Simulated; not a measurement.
# TaNH+ (triplet): PBE, r2SCAN, PBE0, B3LYP, wB97M-V, B2PLYP, RPA-PBE over vertical gaps between states, def2-TZVPP

Aim: run TaNH+ (triplet) with these functionals over vertical gaps between states, and hold them against the top wave-function level at the same points.

The runs use an electronic-structure code, Gaussian basis; def2-TZVPP, all electrons in the functionals, frozen cores in the correlation of double hybrids and RPA.

The runs, in order: PBE, r2SCAN, PBE0, B3LYP, wB97M-V, B2PLYP, RPA-PBE, at charge 1, triplet; charge 1, singlet; charge 1, quintet.

5 further runs of the same task are left out: 1 for a known fault of the program, 4 set aside as unsound or not needed.

### Step 1. The system

The geometry is a PBE0/def2-TZVP stationary point (not a proven minimum). No spin-orbit coupling is included. Elements past krypton take def2 core potentials.

3 atoms, charge 1, spin multiplicity 3.

Atoms are counted from 1 here; the program's logs count them from 0.

Bond lengths: Ta1–N2 1.709 Å, N2–H3 1.016 Å. Angles: Ta1–N2–H3 180.0°.

No dispersion term is added; wB97M-V holds VV10 nonlocal correlation. B3LYP takes the VWN-RPA correlation.

The geometry shown and the zero of energy belong to the point charge 1, triplet. The yardstick, UCCSD(T), and other wave-function levels (R restricted, U unrestricted, valence and pair active spaces) come from earlier runs.

### Step 2. PBE, charge 1, triplet

File in.yaml:

```yaml
crystal:
  periodic: [false, false, false]
  atoms:
    - {symbol: Ta, position_ang: [0.000000, 0.000000, 1.477728]}
    - {symbol: N, position_ang: [0.000000, 0.000000, -0.230873]}
    - {symbol: H, position_ang: [0.000000, 0.000000, -1.246855]}
basis:
  gaussian: {orbitals: def2-TZVPP}
total_charge: 1
magnetization: {spin_polarized: true, initial_magnetization: 2}
hamiltonian: {xc: {name: PBE}}
output: {orbitals: {seedname: orbitals}}
```

Command:

```sh
$ dft run in.yaml --threads 2 --pin off --events-out ev --progress --plain --max-ram 24576MiB --backend cuda --devices 0, --max-vram 18GiB
```

Log:

```text
Functional definition: PBE
  name "PBE"
  cite "Perdew, Burke & Ernzerhof, Phys. Rev. Lett. 77, 3865 (1996) doi:10.1103/PhysRevLett.77.3865"
  parent pbe
  parameter kappa = 0.804
  parameter beta = 0.06672455060314922
  exchange = pbe_x(kappa = kappa, mu = beta*pi^2/3)
  correlation = pbe_c(beta = beta)
551 factors; their error is unknown
mean field evaluation 1: about -3010.9511 eV, gradient 9.7e1 eV
mean field evaluation 2: about -2681.2056 eV, gradient 1.8e2 eV
mean field evaluation 4: about -3045.3807 eV, gradient 2.4e1 eV
mean field evaluation 8: about -3048.1221 eV, gradient 6.4e-1 eV
mean field evaluation 16: about -3048.1157 eV, gradient 8.3e-5 eV
mean field evaluation 32: about -3048.0099 eV, gradient 5.1e0 eV
mean field -3048.11574968 eV, -112.0161877135 hartree, gradient 3.2e-5 eV, S^2 2.016235; 3 other end points of the search recorded, 0 dependent functions left out
reference -3048.11579098 eV, -112.0161892313 hartree; 11, 9 occupied and 90, 92 virtual orbitals, 551 factors
Total energy: -3048.11579098 eV, -112.0161892313 hartree
```

Run time: 6 s. Hardware: 1 × H100 (card shared with other runs) with 2 threads of AMD EPYC 7R13, shared host; peak host memory 0.77 GiB.

From the report: ⟨S²⟩ of the determinant 2.016 (pure triplet: 2.00).

### Step 3. PBE, charge 1, singlet

in.yaml: that of step 2 with these lines changed.

```diff
@@ -9,3 +9,3 @@
 total_charge: 1
-magnetization: {spin_polarized: true, initial_magnetization: 2}
+magnetization: {spin_polarized: true, initial_magnetization: 0}
 hamiltonian: {xc: {name: PBE}}
```

Command:

```sh
$ dft run in.yaml --threads 1 --pin off --events-out ev --progress --plain --max-ram 4096MiB --backend cpu
```

Log, cut to the lines that bear on the results:

```text
Functional definition: PBE
  name "PBE"
  cite "Perdew, Burke & Ernzerhof, Phys. Rev. Lett. 77, 3865 (1996) doi:10.1103/PhysRevLett.77.3865"
  parent pbe
[...]
551 factors; their error is unknown
[...]
mean field -3048.05704922 eV, -112.0140305117 hartree, gradient 1.8e-5 eV, S^2 0.890379; 10 other end points of the search recorded, 0 dependent functions left out
reference -3048.05708504 eV, -112.0140318278 hartree; 10, 10 occupied and 91, 91 virtual orbitals, 551 factors
Total energy: -3048.05708504 eV, -112.0140318278 hartree
```

It took 17 s on 1 thread of AMD EPYC 7R13, shared host.

From the report: ⟨S²⟩ of the determinant 0.890 (pure singlet: 0.00). The determinant is far from a pure spin state, so its energy mixes those of several spin states (harmless only where they are near-degenerate, as at dissociation).

From charge 1, triplet: +5.7 kJ/mol.

### Step 4. PBE, charge 1, quintet

in.yaml: that of step 3 with these lines changed.

```diff
@@ -9,3 +9,3 @@
 total_charge: 1
-magnetization: {spin_polarized: true, initial_magnetization: 0}
+magnetization: {spin_polarized: true, initial_magnetization: 4}
 hamiltonian: {xc: {name: PBE}}
```

Command:

```sh
$ dft run in.yaml --threads 2 --pin off --events-out ev --progress --plain --max-ram 24576MiB --backend cuda --devices 0, --max-vram 18GiB
```

Log:

```text
Functional definition: PBE
  name "PBE"
  cite "Perdew, Burke & Ernzerhof, Phys. Rev. Lett. 77, 3865 (1996) doi:10.1103/PhysRevLett.77.3865"
  parent pbe
  parameter kappa = 0.804
  parameter beta = 0.06672455060314922
  exchange = pbe_x(kappa = kappa, mu = beta*pi^2/3)
  correlation = pbe_c(beta = beta)
551 factors; their error is unknown
mean field evaluation 1: about -3027.9112 eV, gradient 6.5e1 eV
mean field evaluation 2: about -2918.9643 eV, gradient 1.4e2 eV
mean field evaluation 4: about -3043.5929 eV, gradient 1.4e1 eV
mean field evaluation 8: about -3044.6793 eV, gradient 1.4e-1 eV
mean field evaluation 16: about -3044.4343 eV, gradient 7.1e0 eV
mean field evaluation 32: about -3043.3238 eV, gradient 7.0e0 eV
mean field evaluation 64: about -3043.3200 eV, gradient 6.8e0 eV
mean field -3044.67931562 eV, -111.8899010914 hartree, gradient 4.3e-5 eV, S^2 6.004764; 9 other end points of the search recorded, 0 dependent functions left out
reference -3044.67935849 eV, -111.8899026669 hartree; 12, 8 occupied and 89, 93 virtual orbitals, 551 factors
Total energy: -3044.67935849 eV, -111.8899026669 hartree
```

It took 11 s on 1 × H100 (card shared with other runs) with 2 threads of AMD EPYC 7R13, shared host; peak host memory 0.78 GiB.

From the report: ⟨S²⟩ of the determinant 6.005 (pure quintet: 6.00).

From charge 1, triplet: +331.6 kJ/mol.

### Step 5. r2SCAN, charge 1, triplet

in.yaml: that of step 4 with these lines changed.

```diff
@@ -9,4 +9,3 @@
 total_charge: 1
-magnetization: {spin_polarized: true, initial_magnetization: 4}
-hamiltonian: {xc: {name: PBE}}
-output: {orbitals: {seedname: orbitals}}
+magnetization: {spin_polarized: true, initial_magnetization: 2}
+hamiltonian: {xc: {name: r2SCAN}}
```

Same command.

Log:

```text
Functional definition: r2SCAN
  name "r2SCAN"
  cite "Furness, Kaplan, Ning, Perdew & Sun, J. Phys. Chem. Lett. 11, 8208 (2020) doi:10.1021/acs.jpclett.0c02405"
  cite "Furness, Kaplan, Ning, Perdew & Sun, J. Phys. Chem. Lett. 11, 9248 (2020) doi:10.1021/acs.jpclett.0c03077"
  parent r2scan
  parameter k0 = 0.174
  parameter k1 = 0.065
  parameter a1 = 4.9479
  exchange = r2scan_x(k0 = k0, k1 = k1, a1 = a1)
  correlation = r2scan_c
551 factors; their error is unknown
mean field evaluation 1: about -3016.4143 eV, gradient 9.0e1 eV
mean field evaluation 2: about -2712.4360 eV, gradient 1.9e2 eV
mean field evaluation 4: about -3045.6067 eV, gradient 2.6e1 eV
mean field evaluation 8: about -3048.9838 eV, gradient 3.1e-1 eV
mean field evaluation 16: about -3048.9749 eV, gradient 3.0e-4 eV
mean field evaluation 32: about -3048.0163 eV, gradient 2.2e0 eV
mean field -3048.97487633 eV, -112.0477600357 hartree, gradient 2.6e-5 eV, S^2 2.029504; 4 other end points of the search recorded, 0 dependent functions left out
reference -3048.97489205 eV, -112.0477606136 hartree; 11, 9 occupied and 90, 92 virtual orbitals, 551 factors
Total energy: -3048.97489205 eV, -112.0477606136 hartree
```

Run time: 6.5 s. Hardware: 1 × H100 (card shared with other runs) with 2 threads of AMD EPYC 7R13, shared host; peak host memory 0.81 GiB.

From the report: ⟨S²⟩ of the determinant 2.030 (pure triplet: 2.00).

### Step 6. r2SCAN, charge 1, singlet

in.yaml: that of step 5 with these lines changed.

```diff
@@ -9,3 +9,3 @@
 total_charge: 1
-magnetization: {spin_polarized: true, initial_magnetization: 2}
+magnetization: {spin_polarized: true, initial_magnetization: 0}
 hamiltonian: {xc: {name: r2SCAN}}
```

Command:

```sh
$ dft run in.yaml --threads 1 --pin off --events-out ev --progress --plain --max-ram 4096MiB --backend cpu
```

Log, cut to the lines that bear on the results:

```text
Functional definition: r2SCAN
  name "r2SCAN"
  cite "Furness, Kaplan, Ning, Perdew & Sun, J. Phys. Chem. Lett. 11, 8208 (2020) doi:10.1021/acs.jpclett.0c02405"
  cite "Furness, Kaplan, Ning, Perdew & Sun, J. Phys. Chem. Lett. 11, 9248 (2020) doi:10.1021/acs.jpclett.0c03077"
  parent r2scan
[...]
551 factors; their error is unknown
[...]
mean field -3048.80529630 eV, -112.0415280846 hartree, gradient 2.6e-5 eV, S^2 0.968888; 10 other end points of the search recorded, 0 dependent functions left out
reference -3048.80531168 eV, -112.0415286496 hartree; 10, 10 occupied and 91, 91 virtual orbitals, 551 factors
Total energy: -3048.80531168 eV, -112.0415286496 hartree
```

Wall time 34 s (1 thread of AMD EPYC 7R13, shared host); peak memory 0.28 GiB.

From the report: ⟨S²⟩ of the determinant 0.969 (pure singlet: 0.00). The determinant is far from a pure spin state, so its energy mixes those of several spin states (harmless only where they are near-degenerate, as at dissociation).

From charge 1, triplet: +16.4 kJ/mol.

### Step 7. r2SCAN, charge 1, quintet

in.yaml: that of step 6 with these lines changed.

```diff
@@ -9,3 +9,4 @@
 total_charge: 1
-magnetization: {spin_polarized: true, initial_magnetization: 0}
+magnetization: {spin_polarized: true, initial_magnetization: 4}
 hamiltonian: {xc: {name: r2SCAN}}
+output: {forces: true}
```

Command:

```sh
$ dft run in.yaml --threads 2 --pin off --events-out ev --progress --plain --max-ram 24576MiB --backend cuda --devices 0, --max-vram 18GiB
```

Log, cut to the lines that bear on the results:

```text
Functional definition: r2SCAN
  name "r2SCAN"
  cite "Furness, Kaplan, Ning, Perdew & Sun, J. Phys. Chem. Lett. 11, 8208 (2020) doi:10.1021/acs.jpclett.0c02405"
  cite "Furness, Kaplan, Ning, Perdew & Sun, J. Phys. Chem. Lett. 11, 9248 (2020) doi:10.1021/acs.jpclett.0c03077"
  parent r2scan
[...]
551 factors; their error is unknown
[...]
mean field -3045.83465381 eV, -111.9323589866 hartree, gradient 9.9e-6 eV, S^2 6.008400; 9 other end points of the search recorded, 0 dependent functions left out
[...]
reference -3045.83466976 eV, -111.9323595728 hartree; 12, 8 occupied and 89, 93 virtual orbitals, 551 factors
Total energy: -3045.83466976 eV, -111.9323595728 hartree
Atom 0 at     0.000000     0.000000     1.477728 Å, force    -0.000000    -0.000000     8.578881 eV/Å
Atom 1 at     0.000000     0.000000    -0.230873 Å, force     0.000000     0.000000    -8.343455 eV/Å
Atom 2 at     0.000000     0.000000    -1.246855 Å, force    -0.000000    -0.000000    -0.235426 eV/Å
Dipole moment:     0.000000    -0.000000    -0.067067 e Å
```

Wall time 9.5 s (1 × H100 (card shared with other runs) with 2 threads of AMD EPYC 7R13, shared host); peak host memory 0.82 GiB.

From the report: ⟨S²⟩ of the determinant 6.008 (pure quintet: 6.00).

From charge 1, triplet: +303.0 kJ/mol.

### Step 8. PBE0, charge 1, triplet

in.yaml: that of step 7 with these lines changed.

```diff
@@ -9,4 +9,4 @@
 total_charge: 1
-magnetization: {spin_polarized: true, initial_magnetization: 4}
-hamiltonian: {xc: {name: r2SCAN}}
-output: {forces: true}
+magnetization: {spin_polarized: true, initial_magnetization: 2}
+hamiltonian: {xc: {name: PBE0}}
+output: {orbitals: {seedname: orbitals}}
```

Same command.

Log:

```text
Functional definition: PBE0
  name "PBE0"
  cite "Adamo & Barone, J. Chem. Phys. 110, 6158 (1999) doi:10.1063/1.478522"
  cite "Perdew, Burke & Ernzerhof, Phys. Rev. Lett. 77, 3865 (1996) doi:10.1103/PhysRevLett.77.3865"
  parent pbe
  parameter a = 0.25
  parameter kappa = 0.804
  parameter beta = 0.06672455060314922
  exchange = (1 - a)*pbe_x(kappa = kappa, mu = beta*pi^2/3) + a*exact_x
  correlation = pbe_c(beta = beta)
622 factors; their error is unknown
mean field evaluation 1: about -3017.7590 eV, gradient 8.6e1 eV
mean field evaluation 2: about -2758.4939 eV, gradient 1.9e2 eV
mean field evaluation 4: about -3044.8603 eV, gradient 2.0e1 eV
mean field evaluation 8: about -3046.8526 eV, gradient 1.6e-1 eV
mean field evaluation 16: about -3046.8582 eV, gradient 1.0e-4 eV
mean field -3046.85817038 eV, -111.9699725268 hartree, gradient 2.2e-5 eV, S^2 2.025486; 1 other end points of the search recorded, 0 dependent functions left out
reference -3046.85820106 eV, -111.9699736544 hartree; 11, 9 occupied and 90, 92 virtual orbitals, 622 factors
Total energy: -3046.85820106 eV, -111.9699736544 hartree
```

Wall time 6 s (1 × H100 (card shared with other runs) with 2 threads of AMD EPYC 7R13, shared host); peak host memory 0.79 GiB.

From the report: ⟨S²⟩ of the determinant 2.025 (pure triplet: 2.00).

### Step 9. PBE0, charge 1, singlet

in.yaml: that of step 8 with these lines changed.

```diff
@@ -9,3 +9,3 @@
 total_charge: 1
-magnetization: {spin_polarized: true, initial_magnetization: 2}
+magnetization: {spin_polarized: true, initial_magnetization: 0}
 hamiltonian: {xc: {name: PBE0}}
```

Command:

```sh
$ dft run in.yaml --threads 1 --pin off --events-out ev --progress --plain --max-ram 4096MiB --backend cpu
```

Log:

```text
Functional definition: PBE0
  name "PBE0"
  cite "Adamo & Barone, J. Chem. Phys. 110, 6158 (1999) doi:10.1063/1.478522"
  cite "Perdew, Burke & Ernzerhof, Phys. Rev. Lett. 77, 3865 (1996) doi:10.1103/PhysRevLett.77.3865"
  parent pbe
  parameter a = 0.25
  parameter kappa = 0.804
  parameter beta = 0.06672455060314922
  exchange = (1 - a)*pbe_x(kappa = kappa, mu = beta*pi^2/3) + a*exact_x
  correlation = pbe_c(beta = beta)
622 factors; their error is unknown
mean field evaluation 1: about -3015.0197 eV, gradient 8.8e1 eV
mean field evaluation 2: about -2721.5039 eV, gradient 1.9e2 eV
mean field evaluation 4: about -3044.2265 eV, gradient 2.0e1 eV
mean field evaluation 8: about -3046.1054 eV, gradient 1.1e-1 eV
mean field evaluation 16: about -3046.1103 eV, gradient 9.1e-5 eV
mean field evaluation 32: about -3015.0197 eV, gradient 8.8e1 eV
mean field -3046.70829812 eV, -111.9644648228 hartree, gradient 1.2e-5 eV, S^2 0.928277; 5 other end points of the search recorded, 0 dependent functions left out
reference -3046.70832469 eV, -111.9644657993 hartree; 10, 10 occupied and 91, 91 virtual orbitals, 622 factors
Total energy: -3046.70832469 eV, -111.9644657993 hartree
```

Run time: 6 s. Hardware: 1 thread of AMD EPYC 7R13, shared host.

From the report: ⟨S²⟩ of the determinant 0.928 (pure singlet: 0.00). The determinant is far from a pure spin state, so its energy mixes those of several spin states (harmless only where they are near-degenerate, as at dissociation).

From charge 1, triplet: +14.5 kJ/mol.

The fields below are evaluated on a grid from the run's orbitals.

Frontier orbitals at PBE0/def2-TZVPP (alpha spin), with the share of their density that lies nearest to each atom:

```
orbital  energy (eV)            lies on
 HOMO-1       -14.94  N2 68 %; Ta1 26 %
   HOMO       -12.41           Ta1 96 %
   LUMO        -8.85           Ta1 97 %
```

ELF in a plane through or near 3 of the atoms.

Ten even steps from '0' (0.00) to '9' (1.00):
```
0000000000000000011221000000
0000000000000000124564200000
0000000000000011235776520000
0000000000001222246776531000
0000000000012332235666431000
0000000001124553234553211000
0000000234456775235542100000
0000001578777886357873100000
0000003899986686477785100000
0000004999983166472076200000
0000004999974266462077200000
0000003899985586477785100000
0000001577777886357763100000
0000000234456775235542100000
0000000001124553234553211000
0000000000012332245676431000
0000000000001222246776531000
0000000000000011235776520000
0000000000000000124564200000
0000000000000000001221000000
```
The map spans 8.2 Å across and 5.2 Å up, centred on the molecule. Atoms in the plane (x, y in Å): Ta1 (1.5, 0.0), N2 (-0.2, 0.0), H3 (-1.2, 0.0).

log10 of the density (e/Å³) in the same plane.

Ten even steps from '0' (-4.0) to '9' (1.1):
```
0000000000011222223332211000
0000000001122233333333322100
0000000012233334444444332110
0000000123334444555554433211
0000001223444555555555433211
0000001334555666666665543221
0000012445566666677776543321
0000123456677777788887544321
0000123567788888889997654321
0000123578889988898798654321
0000123578889998898698654321
0000123567788888899997654321
0000123456777877788887644321
0000012445666776677776543321
0000001334555666666665543221
0000001223444555555555433211
0000000123334444555554433211
0000000012233334444444332110
0000000001122233333333322100
0000000000011122223322211000
```
The map spans 8.2 Å across and 5.2 Å up, centred on the molecule. Atoms in the plane (x, y in Å): Ta1 (1.5, 0.0), N2 (-0.2, 0.0), H3 (-1.2, 0.0).

On the surface of density 0.002 e/bohr³ the electrostatic potential runs from 4.53 V near N2 to 10.59 V near Ta1.

The spin density lies nearest to Ta1 94 % (both signs).

### Step 10. PBE0, charge 1, quintet

in.yaml: that of step 9 with these lines changed.

```diff
@@ -9,4 +9,4 @@
 total_charge: 1
-magnetization: {spin_polarized: true, initial_magnetization: 0}
+magnetization: {spin_polarized: true, initial_magnetization: 4}
 hamiltonian: {xc: {name: PBE0}}
-output: {orbitals: {seedname: orbitals}}
+output: {forces: true, orbitals: {seedname: orbitals}}
```

Command:

```sh
$ dft run in.yaml --threads 2 --pin off --events-out ev --progress --plain --max-ram 24576MiB --backend cuda --devices 0, --max-vram 18GiB
```

Log, cut to the lines that bear on the results:

```text
Functional definition: PBE0
  name "PBE0"
  cite "Adamo & Barone, J. Chem. Phys. 110, 6158 (1999) doi:10.1063/1.478522"
  cite "Perdew, Burke & Ernzerhof, Phys. Rev. Lett. 77, 3865 (1996) doi:10.1103/PhysRevLett.77.3865"
  parent pbe
[...]
622 factors; their error is unknown
[...]
mean field -3043.77337190 eV, -111.8566082735 hartree, gradient 2.0e-5 eV, S^2 6.005628; 1 other end points of the search recorded, 0 dependent functions left out
[...]
reference -3043.77340389 eV, -111.8566094491 hartree; 12, 8 occupied and 89, 93 virtual orbitals, 622 factors
Total energy: -3043.77340389 eV, -111.8566094491 hartree
Atom 0 at     0.000000     0.000000     1.477728 Å, force     0.000000    -0.000000     8.198730 eV/Å
Atom 1 at     0.000000     0.000000    -0.230873 Å, force    -0.000000     0.000000    -8.004833 eV/Å
Atom 2 at     0.000000     0.000000    -1.246855 Å, force     0.000000    -0.000000    -0.193898 eV/Å
Dipole moment:     0.000000    -0.000000    -0.058319 e Å
```

Run time: 12 s. Hardware: 1 × H100 (card shared with other runs) with 2 threads of AMD EPYC 7R13, shared host; peak host memory 0.8 GiB.

From the report: ⟨S²⟩ of the determinant 6.006 (pure quintet: 6.00).

From charge 1, triplet: +297.6 kJ/mol.

### Step 11. B3LYP, charge 1, triplet

in.yaml: that of step 10 with these lines changed.

```diff
@@ -9,4 +9,3 @@
 total_charge: 1
-magnetization: {spin_polarized: true, initial_magnetization: 4}
-hamiltonian: {xc: {name: PBE0}}
-output: {forces: true, orbitals: {seedname: orbitals}}
+magnetization: {spin_polarized: true, initial_magnetization: 2}
+hamiltonian: {xc: {name: B3LYP}}
```

Launched as before.

Log, cut to the lines that bear on the results:

```text
Functional definition: B3LYP
  name "B3LYP"
  cite "Stephens, Devlin, Chabalowski & Frisch, J. Phys. Chem. 98, 11623 (1994) doi:10.1021/j100096a001"
  cite "Becke, Phys. Rev. A 38, 3098 (1988) doi:10.1103/PhysRevA.38.3098"
  cite "Lee, Yang & Parr, Phys. Rev. B 37, 785 (1988) doi:10.1103/PhysRevB.37.785"
  cite "Vosko, Wilk & Nusair, Can. J. Phys. 58, 1200 (1980) doi:10.1139/p80-159"
[...]
588 factors; their error is unknown
[...]
mean field -3049.43788192 eV, -112.0647751775 hartree, gradient 3.2e-5 eV, S^2 2.013377; 1 other end points of the search recorded, 0 dependent functions left out
reference -3049.43807163 eV, -112.0647821492 hartree; 11, 9 occupied and 90, 92 virtual orbitals, 588 factors
Total energy: -3049.43807163 eV, -112.0647821492 hartree
```

It took 8 s on 1 × H100 (card shared with other runs) with 2 threads of AMD EPYC 7R13, shared host; peak host memory 0.79 GiB.

From the report: ⟨S²⟩ of the determinant 2.013 (pure triplet: 2.00).

### Step 12. B3LYP, charge 1, singlet

in.yaml: that of step 11 with these lines changed.

```diff
@@ -9,3 +9,3 @@
 total_charge: 1
-magnetization: {spin_polarized: true, initial_magnetization: 2}
+magnetization: {spin_polarized: true, initial_magnetization: 0}
 hamiltonian: {xc: {name: B3LYP}}
```

Command:

```sh
$ dft run in.yaml --threads 1 --pin off --events-out ev --progress --plain --max-ram 4096MiB --backend cpu
```

Log, cut to the lines that bear on the results:

```text
Functional definition: B3LYP
  name "B3LYP"
  cite "Stephens, Devlin, Chabalowski & Frisch, J. Phys. Chem. 98, 11623 (1994) doi:10.1021/j100096a001"
  cite "Becke, Phys. Rev. A 38, 3098 (1988) doi:10.1103/PhysRevA.38.3098"
  cite "Lee, Yang & Parr, Phys. Rev. B 37, 785 (1988) doi:10.1103/PhysRevB.37.785"
  cite "Vosko, Wilk & Nusair, Can. J. Phys. 58, 1200 (1980) doi:10.1139/p80-159"
[...]
588 factors; their error is unknown
[...]
mean field -3049.38108486 eV, -112.0626879238 hartree, gradient 1.7e-5 eV, S^2 0.883083; 5 other end points of the search recorded, 0 dependent functions left out
reference -3049.38127095 eV, -112.0626947627 hartree; 10, 10 occupied and 91, 91 virtual orbitals, 588 factors
Total energy: -3049.38127095 eV, -112.0626947627 hartree
```

It took 6 s on 1 thread of AMD EPYC 7R13, shared host.

From the report: ⟨S²⟩ of the determinant 0.883 (pure singlet: 0.00). The determinant is far from a pure spin state, so its energy mixes those of several spin states (harmless only where they are near-degenerate, as at dissociation).

From charge 1, triplet: +5.5 kJ/mol.

(Continued in part 2 of 2.)
